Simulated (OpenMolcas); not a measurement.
# Co³⁺ among point charges: CASSCF and CASPT2 levels and susceptibility

Aim: the splitting of the states of Co³⁺ in the field of 6 point charges, its lowest levels with spin-orbit coupling and its magnetic susceptibility.

The numbers are computed with OpenMolcas 26.06 (state-averaged CASSCF and CASPT2, spin-orbit coupling by RASSI with atomic mean-field integrals), except any that are marked as measured or tabulated.

### Step 1. Starting point

| Quantity | Value |
| --- | --- |
| Species | Co³⁺ (cobalt, Z = 27, 24 electrons) |
| Basis | ANO-RCC-VDZP [5s4p2d1f], 34 functions |
| Scalar Hamiltonian | DKH2, point nucleus |
| Inactive shells | 1s 2s 2p 3s 3p |
| Active space | 6 electrons in 5 orbitals (3d) |
| Some configurations of this space | 3d6 |
| Orbitals | optimised for each spin and parity, averaged over all roots |

Outer shells as boxes (Hund's rule):

3d6
```
3d [↑↓][↑ ][↑ ][↑ ][↑ ]
```

The ion sits among 6 point charges of -2 e arranged as a trigonal antiprism (D3d), 1.93 Å from the ion, with a polar angle of 56.4° against the regular 54.74°.

Each step is its own input file, run in one work folder so that later steps find the files of earlier ones. Labels, J, g values, rates, χT and fits are worked out afterwards by a script from the matrices that RASSI stores. The input lists half of the charges; inversion (Group=XYZ) makes the rest.

### Step 2. GATEWAY and SEWARD: basis and integrals

File a.inp:

```
&GATEWAY
Coord
1

Co 0.0 0.0 0.0
Basis=ANO-RCC-VDZP
Group=XYZ
NoMove
AngMom=0.0 0.0 0.0
AMFI
XField
3 Angstrom 0
0.000000 1.607122 1.068672 -2.000000
1.391808 -0.803561 1.068672 -2.000000
1.391808 0.803561 -1.068672 -2.000000
&SEWARD
```

Log:

```text
Basis set label: CO.ANO-RCC...5S4P2D1F.

      Electronic valence basis set:
      ------------------
      Associated Effective Charge  27.000000 au
      Associated Actual Charge     27.000000 au
      Nuclear Model: Point charge

      Shell  nPrim  nBasis  Cartesian Spherical Contaminant
         s      21       5        X
         p      15       4        X
         d      10       2                 X
         f       6       1                 X
                  Relativistic Douglas-Kroll-Hess integrals:
                    - DKH order of Hamiltonian: 2
                    - DKH order of Properties : 0
                  Atomic mean-field integrals
```

### Step 3. CASSCF: quintets of even parity, 5 roots

File a.inp:

```
&RASSCF
FileOrb=start.orb
Symmetry=1
Spin=5
nActEl=6 0 0
Inactive=3 6
Ras2=5 0
CIRoot=5 5 1
SDav=5
CIMx=300
Iter=120 100
PrWF=0.3
OrbListing=Nothing
MaxOrb=0
>>> COPY $Project.JobIph JOB001
```

start.orb holds the contracted functions of the basis, ordered by shell, or the orbitals of the step before.

Log (excerpt; [...] marks lines left out):

```text
[...]
      Number of active orbitals                  5
[...]
      Spin quantum number                      2.0
[...]
      Active orbitals                            5   0
[...]
      Number of CSFs                             5
      Number of root(s) required                 5
[...]
      Convergence after 14 iterations
[...]
      Natural orbitals and occupation numbers for root  1
      sym 1:   2.000000   1.000000   1.000000   1.000000   1.000000
      Natural orbitals and occupation numbers for root  2
      sym 1:   1.000000   1.000000   2.000000   1.000000   1.000000
      Natural orbitals and occupation numbers for root  3
      sym 1:   1.000000   2.000000   1.000000   1.000000   1.000000
::    RASSCF root number  1 Total energy:  -1399.73099304
::    RASSCF root number  2 Total energy:  -1399.72625480
::    RASSCF root number  3 Total energy:  -1399.72625477
::    RASSCF root number  4 Total energy:  -1399.70663037
::    RASSCF root number  5 Total energy:  -1399.70663034
```

### Step 4. CASSCF: triplets of even parity, 45 roots

File a.inp:

```
&RASSCF
FileOrb=start.orb
Symmetry=1
Spin=3
nActEl=6 0 0
Inactive=3 6
Ras2=5 0
CIRoot=45 45 1
SDav=45
CIMx=300
Iter=120 100
PrWF=0.3
OrbListing=Nothing
MaxOrb=0
>>> COPY $Project.JobIph JOB002
```

Log (excerpt; [...] marks lines left out):

```text
[...]
      Number of active orbitals                  5
[...]
      Spin quantum number                      1.0
[...]
      Active orbitals                            5   0
[...]
      Number of CSFs                            45
      Number of root(s) required                45
[...]
      Convergence after 13 iterations
[...]
      Natural orbitals and occupation numbers for root  1
      sym 1:   1.866187   0.610886   1.456021   0.610877   1.456030
      Natural orbitals and occupation numbers for root  2
      sym 1:   1.511609   0.539271   1.344811   0.820476   1.783833
      Natural orbitals and occupation numbers for root  3
      sym 1:   1.784175   0.820257   1.514860   0.540297   1.340411
::    RASSCF root number  1 Total energy:  -1399.61992266
::    RASSCF root number  2 Total energy:  -1399.61832972
::    RASSCF root number  3 Total energy:  -1399.61832968
[...]
::    RASSCF root number 27 Total energy:  -1399.56226211
::    RASSCF root number 28 Total energy:  -1399.55936112
::    RASSCF root number 29 Total energy:  -1399.55936109
::    RASSCF root number 30 Total energy:  -1399.55851200
```

### Step 5. Reference wave functions, singlets of even parity, 50 roots

File a.inp:

```
&RASSCF
FileOrb=start.orb
Symmetry=1
Spin=1
nActEl=6 0 0
Inactive=3 6
Ras2=5 0
CIRoot=50 50 1
SDav=50
CIMx=300
Iter=120 100
PrWF=0.3
OrbListing=Nothing
MaxOrb=0
>>> COPY $Project.JobIph JOB003
```

Log (excerpt; [...] marks lines left out):

```text
[...]
      Number of active orbitals                  5
[...]
      Spin quantum number                      0.0
[...]
      Active orbitals                            5   0
[...]
      Number of CSFs                            50
      Number of root(s) required                50
[...]
      Convergence after 10 iterations
[...]
      Natural orbitals and occupation numbers for root  1
      sym 1:   1.809275   0.226497   0.226496   1.928459   1.809274
      Natural orbitals and occupation numbers for root  2
      sym 1:   1.376881   0.637222   0.637238   1.971795   1.376865
      Natural orbitals and occupation numbers for root  3
      sym 1:   1.918239   0.330463   0.806219   1.227269   1.717810
::    RASSCF root number  1 Total energy:  -1399.57200668
::    RASSCF root number  2 Total energy:  -1399.56636534
::    RASSCF root number  3 Total energy:  -1399.56180131
[...]
::    RASSCF root number 27 Total energy:  -1399.48225823
::    RASSCF root number 28 Total energy:  -1399.48225812
::    RASSCF root number 29 Total energy:  -1399.46648337
::    RASSCF root number 30 Total energy:  -1399.46480595
```

### Step 6. State interaction with spin-orbit coupling

File a.inp:

```
&RASSI
NrOfJobIphs=3 5 45 50
1 2 3 4 5
1 2 3 4 5 6 7 8 9 10 11 12 13 14 15 16 17 18 19 20 21 22 23 24 25 26 27
28 29 30 31 32 33 34 35 36 37 38 39 40 41 42 43 44 45
1 2 3 4 5 6 7 8 9 10 11 12 13 14 15 16 17 18 19 20 21 22 23 24 25 26 27
28 29 30 31 32 33 34 35 36 37 38 39 40 41 42 43 44 45 46 47 48 49 50
IphNames
JOB001
JOB002
JOB003
EJob
SpinOrbit
DIPRint=1.0
SOCoupling=1000.0
Subsets=2
Property=9
'ANGMOM' 1 'ANGMOM' 2 'ANGMOM' 3 'MLTPL  1' 1 'MLTPL  1' 2 'MLTPL  1' 3
'AMFI' 1 'AMFI' 2 'AMFI' 3
SOProperty=3
'ANGMOM' 1 'ANGMOM' 2 'ANGMOM' 3
```

Log:

```text
SPIN-FREE ENERGIES:
  (Shifted by EMIN (a.u.) =      -1399.7309930400)

 SF State       Relative EMIN(au)   Rel lowest level(eV)    D:o, cm**(-1)      L_eff

     1             0.0000000000        0.0000000000              0.0000         2.0
     2             0.0047382382        0.1289340299           1039.9231         2.0
     3             0.0047382725        0.1289349631           1039.9306         2.0
     4             0.0243626663        0.6629419232           5346.9872         2.0
     5             0.0243627050        0.6629429753           5346.9957         2.0
     6             0.1110703810        3.0223790368          24377.1309         4.3
     7             0.1126633187        3.0657250813          24726.7403         4.6
     8             0.1126633604        3.0657262148          24726.7495         4.6
     9             0.1188435506        3.2338977587          26083.1445         4.8
    10             0.1192017053        3.2436436442          26161.7503         4.8
    11             0.1192017386        3.2436445490          26161.7576         4.8
    12             0.1248180937        3.3964733574          27394.4051         4.2
    13             0.1248181435        3.3964747132          27394.4160         4.2
    14             0.1285614073        3.4983341103          28215.9675         4.4
    15             0.1322170845        3.5978101534          29018.2959         4.8
    16             0.1322171306        3.5978114104          29018.3060         4.8
    17             0.1386093531        3.7717526438          30421.2367         2.7
    18             0.1386093746        3.7717532304          30421.2414         2.7
    19             0.1403098715        3.8180261063          30794.4573         3.1
    20             0.1426113577        3.8806527378          31299.5752         3.7
    21             0.1450083843        3.9458791548          31825.6617         3.7
    22             0.1450084207        3.9458801459          31825.6697         3.7
    23             0.1502103432        4.0874316680          32967.3597         3.3
    24             0.1512646564        4.1161209902          33198.7547         3.7
    25             0.1512646881        4.1161218537          33198.7617         3.7
    26             0.1517095324        4.1282266842          33296.3937         3.3
    27             0.1528718238        4.1598542423          33551.4872         3.4
    28             0.1532010765        4.1688136647          33623.7498         3.7
    29             0.1532011050        4.1688144407          33623.7560         3.7
    51             0.1589863602        4.3262392550          34893.4728         5.2
    30             0.1608159713        4.3760255103          35295.0260         4.0
    31             0.1608159910        4.3760260451          35295.0303         4.0
    52             0.1646277043        4.4797480488          36131.6047         5.7
    32             0.1687309311        4.5914025370          37032.1589         4.0
    53             0.1691917281        4.6039414632          37133.2922         5.3
    54             0.1691917904        4.6039431575          37133.3058         5.3
    33             0.1716319154        4.6703423418          37668.8514         3.6
    34             0.1716319468        4.6703431974          37668.8583         3.6
    35             0.1724810410        4.6934482263          37855.2129         3.6
    55             0.1749409971        4.7603870431          38395.1109         5.7
Eigenvalues of complex Hamiltonian:
   -----------------------------------
  (Shifted by EMIN (a.u.) =      -1399.7309930400)

 SO State       Relative EMIN(au)   Rel lowest level(eV)    D:o, cm**(-1)     J-value

     1            -0.0011601645        0.0000000000              0.0000         3.6
     2            -0.0010134054        0.0039935205             32.2099         3.4
     3            -0.0010134028        0.0039935902             32.2105         3.4
     4            -0.0005240197        0.0173103826            139.6177         2.7
     5            -0.0005240197        0.0173103825            139.6177         2.7
     6             0.0036611984        0.1311959691           1058.1669         1.8
     7             0.0036612007        0.1311960330           1058.1674         1.8
     8             0.0039427073        0.1388562168           1119.9509         2.5
     9             0.0044684703        0.1531629578           1235.3426         2.1
    10             0.0047953850        0.1620587576           1307.0920         2.3
    11             0.0047954050        0.1620593023           1307.0964         2.3
    12             0.0050687691        0.1694979202           1367.0929         2.0
    13             0.0050959034        0.1702362802           1373.0482         2.3
    14             0.0050959120        0.1702365165           1373.0501         2.3
    15             0.0052061794        0.1732370439           1397.2510         1.8
    16             0.0238354837        0.6801662377           5485.9107         1.9
    17             0.0238354841        0.6801662505           5485.9108         1.9
    18             0.0240165905        0.6850944050           5525.6590         2.4
    19             0.0241645959        0.6891218373           5558.1425         2.2
    20             0.0244097769        0.6957935523           5611.9535         2.4
    21             0.0244098136        0.6957945506           5611.9615         2.4
    22             0.0247554736        0.7052004380           5687.8251         2.2
    23             0.0247554743        0.7052004597           5687.8253         2.2
    24             0.0251217788        0.7151681128           5768.2198         1.7
    25             0.0251296007        0.7153809571           5769.9365         1.7
    26             0.1100804695        3.0270118598          24414.4972         4.1
    27             0.1102007209        3.0302840667          24440.8893         3.9
    28             0.1102007230        3.0302841232          24440.8897         3.9
    29             0.1115040957        3.0657507025          24726.9470         3.5
    30             0.1115040981        3.0657507667          24726.9475         3.5
    31             0.1127435533        3.0994780609          24998.9765         3.5
    32             0.1127435982        3.0994792829          24998.9863         3.5
    33             0.1128019311        3.1010666020          25011.7889         3.2
    34             0.1131706147        3.1110989943          25092.7056         3.6
    35             0.1178676849        3.2389127847          26123.5934         4.5
    36             0.1182608041        3.2496101049          26209.8731         4.3
    37             0.1182608236        3.2496106343          26209.8774         4.3
    38             0.1185982918        3.2587936122          26283.9431         3.7
    39             0.1188946251        3.2668572527          26348.9807         3.1
    40             0.1190705367        3.2716440497          26387.5888         3.6
    41             0.1190705692        3.2716449334          26387.5960         3.6
Weights of the five most important spin-orbit-free states for each spin-orbit state.

 SO State  Total energy (au)           Spin-free states, spin, and weights
 -------------------------------------------------------------------------------------------------------
    1        -0.001160       1 2.0  0.8703    2 2.0  0.0616    3 2.0  0.0616    5 2.0  0.0025    4 2.0  0.0025
    2        -0.001013       1 2.0  0.8826    2 2.0  0.0874    3 2.0  0.0238    5 2.0  0.0042    4 2.0  0.0006
    3        -0.001013       1 2.0  0.8826    3 2.0  0.0874    2 2.0  0.0238    4 2.0  0.0042    5 2.0  0.0006
    4        -0.000524       1 2.0  0.9410    2 2.0  0.0272    3 2.0  0.0266    5 2.0  0.0022    4 2.0  0.0019
    5        -0.000524       1 2.0  0.9410    3 2.0  0.0272    2 2.0  0.0266    4 2.0  0.0022    5 2.0  0.0019
    6         0.003661       2 2.0  0.5158    3 2.0  0.4484    1 2.0  0.0211    5 2.0  0.0067    4 2.0  0.0066
    7         0.003661       3 2.0  0.5158    2 2.0  0.4484    1 2.0  0.0211    4 2.0  0.0067    5 2.0  0.0066
    8         0.003943       2 2.0  0.4925    3 2.0  0.4925    5 2.0  0.0068    4 2.0  0.0068   20 1.0  0.0002
    9         0.004468       2 2.0  0.4467    3 2.0  0.4466    1 2.0  0.0795    5 2.0  0.0126    4 2.0  0.0126
   10         0.004795       2 2.0  0.7874    3 2.0  0.1174    1 2.0  0.0809    5 2.0  0.0082    4 2.0  0.0046
   11         0.004795       3 2.0  0.7874    2 2.0  0.1174    1 2.0  0.0809    4 2.0  0.0082    5 2.0  0.0046
   12         0.005069       2 2.0  0.4943    3 2.0  0.4942    4 2.0  0.0052    5 2.0  0.0052   13 1.0  0.0002
```

Time for these steps: 19 s (1 thread, shared host).

Spin-free states, with their symmetry labels:

| state | degeneracy | E (cm-1) | free-ion L (%) |
| --- | --- | --- | --- |
| 5A1 | 1 | 0 | D (100) |
| 5E | 2 | 1040 | D (100) |
| 5E | 2 | 5347 | D (100) |
| 3A2 | 1 | 24377 | H (68) |
| 3E | 2 | 24727 | H (80) |
| 3A1 | 1 | 26083 | H (88) |
| 3E | 2 | 26162 | H (87) |
| 3E | 2 | 27394 | H (60) |
| 3A2 | 1 | 28216 | H (70) |
| 3E | 2 | 29018 | H (87) |
| 3E | 2 | 30421 | P (68) |
| 3A2 | 1 | 30794 | P (56) |
| 3A1 | 1 | 31300 | G (65) |
| 3E | 2 | 31826 | F (49) |
| 3A2 | 1 | 32967 | F (57) |
| 3E | 2 | 33199 | G (47) |
| 3A2 | 1 | 33296 | F (81) |
| 3A1 | 1 | 33551 | F (60) |
| 3E | 2 | 33624 | F (46) |
| 1A1 | 1 | 34893 | I (63) |
| 3E | 2 | 35295 | G (87) |
| 1A2 | 1 | 36132 | I (85) |
| 3A1 | 1 | 37032 | G (98) |
| 1E | 2 | 37133 | I (68) |

With spin-orbit coupling:

```json
{"E (cm-1)": "0.0", "Degeneracy": "1", "Label": "A1", "2S+1": "5", "g": ""}
{"E (cm-1)": "32.2", "Degeneracy": "2", "Label": "E", "2S+1": "5", "g": "0.00 0.00 3.95"}
{"E (cm-1)": "139.6", "Degeneracy": "2", "Label": "E", "2S+1": "5", "g": "0.00 0.00 7.79"}
{"E (cm-1)": "1058", "Degeneracy": "2", "Label": "E", "2S+1": "5", "g": "0.00 0.00 9.00"}
{"E (cm-1)": "1120", "Degeneracy": "1", "Label": "A2", "2S+1": "5", "g": ""}
{"E (cm-1)": "1235", "Degeneracy": "1", "Label": "A1", "2S+1": "5", "g": ""}
{"E (cm-1)": "1307", "Degeneracy": "2", "Label": "E", "2S+1": "5", "g": "0.00 0.00 1.44"}
{"E (cm-1)": "1367", "Degeneracy": "1", "Label": "A2", "2S+1": "5", "g": ""}
{"E (cm-1)": "1373", "Degeneracy": "2", "Label": "E", "2S+1": "5", "g": "0.00 0.00 2.22"}
{"E (cm-1)": "1397", "Degeneracy": "1", "Label": "A1", "2S+1": "5", "g": ""}
{"E (cm-1)": "5486", "Degeneracy": "2", "Label": "E", "2S+1": "5", "g": "0.00 0.00 8.08"}
{"E (cm-1)": "5526", "Degeneracy": "1", "Label": "A2", "2S+1": "5", "g": ""}
{"E (cm-1)": "5558", "Degeneracy": "1", "Label": "A1", "2S+1": "5", "g": ""}
{"E (cm-1)": "5612", "Degeneracy": "2", "Label": "E", "2S+1": "5", "g": "0.00 0.00 1.05"}
{"E (cm-1)": "5688", "Degeneracy": "2", "Label": "E", "2S+1": "5", "g": "0.00 0.00 2.52"}
{"E (cm-1)": "5768", "Degeneracy": "1", "Label": "A2", "2S+1": "5", "g": ""}
{"E (cm-1)": "5770", "Degeneracy": "1", "Label": "A1", "2S+1": "5", "g": ""}
{"E (cm-1)": "24414", "Degeneracy": "1", "Label": "A1", "2S+1": "3", "g": ""}
{"E (cm-1)": "24441", "Degeneracy": "2", "Label": "E", "2S+1": "3", "g": "0.00 0.00 4.52"}
{"E (cm-1)": "24727", "Degeneracy": "2", "Label": "E", "2S+1": "3", "g": "0.00 0.00 8.71"}
{"E (cm-1)": "24999", "Degeneracy": "2", "Label": "E", "2S+1": "3", "g": "0.00 0.00 4.80"}
{"E (cm-1)": "25012", "Degeneracy": "1", "Label": "A1", "2S+1": "3", "g": ""}
{"E (cm-1)": "25093", "Degeneracy": "1", "Label": "A2", "2S+1": "3", "g": ""}
{"E (cm-1)": "26124", "Degeneracy": "1", "Label": "A2", "2S+1": "3", "g": ""}
```

The table of states holds 24 of 67 computed; the rest, higher up, is left out. Principal g values are given for doublets only; a zero marks a field direction without first-order Zeeman splitting.

Powder χT (cm³ K/mol): 0.37 at 2 K, 0.92 at 5 K, 1.80 at 10 K, 2.92 at 20 K, 3.71 at 50 K, 3.94 at 100 K, 4.00 at 150 K, 4.03 at 200 K, 4.05 at 250 K, 4.07 at 300 K.

Orbitals of the lowest block (energies include the constant potential of the surroundings):

```
shell     space  energy (hartree)  mean occupation  ⟨r²⟩ (bohr²)
   1s  inactive         -283.8700            2.000       0.00421
   2s  inactive          -33.5931            2.000        0.0762
   2p  inactive          -28.3633            6.000        0.0618
   3s  inactive           -2.7467            2.000         0.689
   3p  inactive           -1.1446            6.000         0.770
   3d      RAS2                              6.000          1.15
```

[end of part 1 of 2]

Run times: of two timed runs behind this, the shorter took 4.2 s of wall time and the longer 19 s, on one thread (processor not recorded).
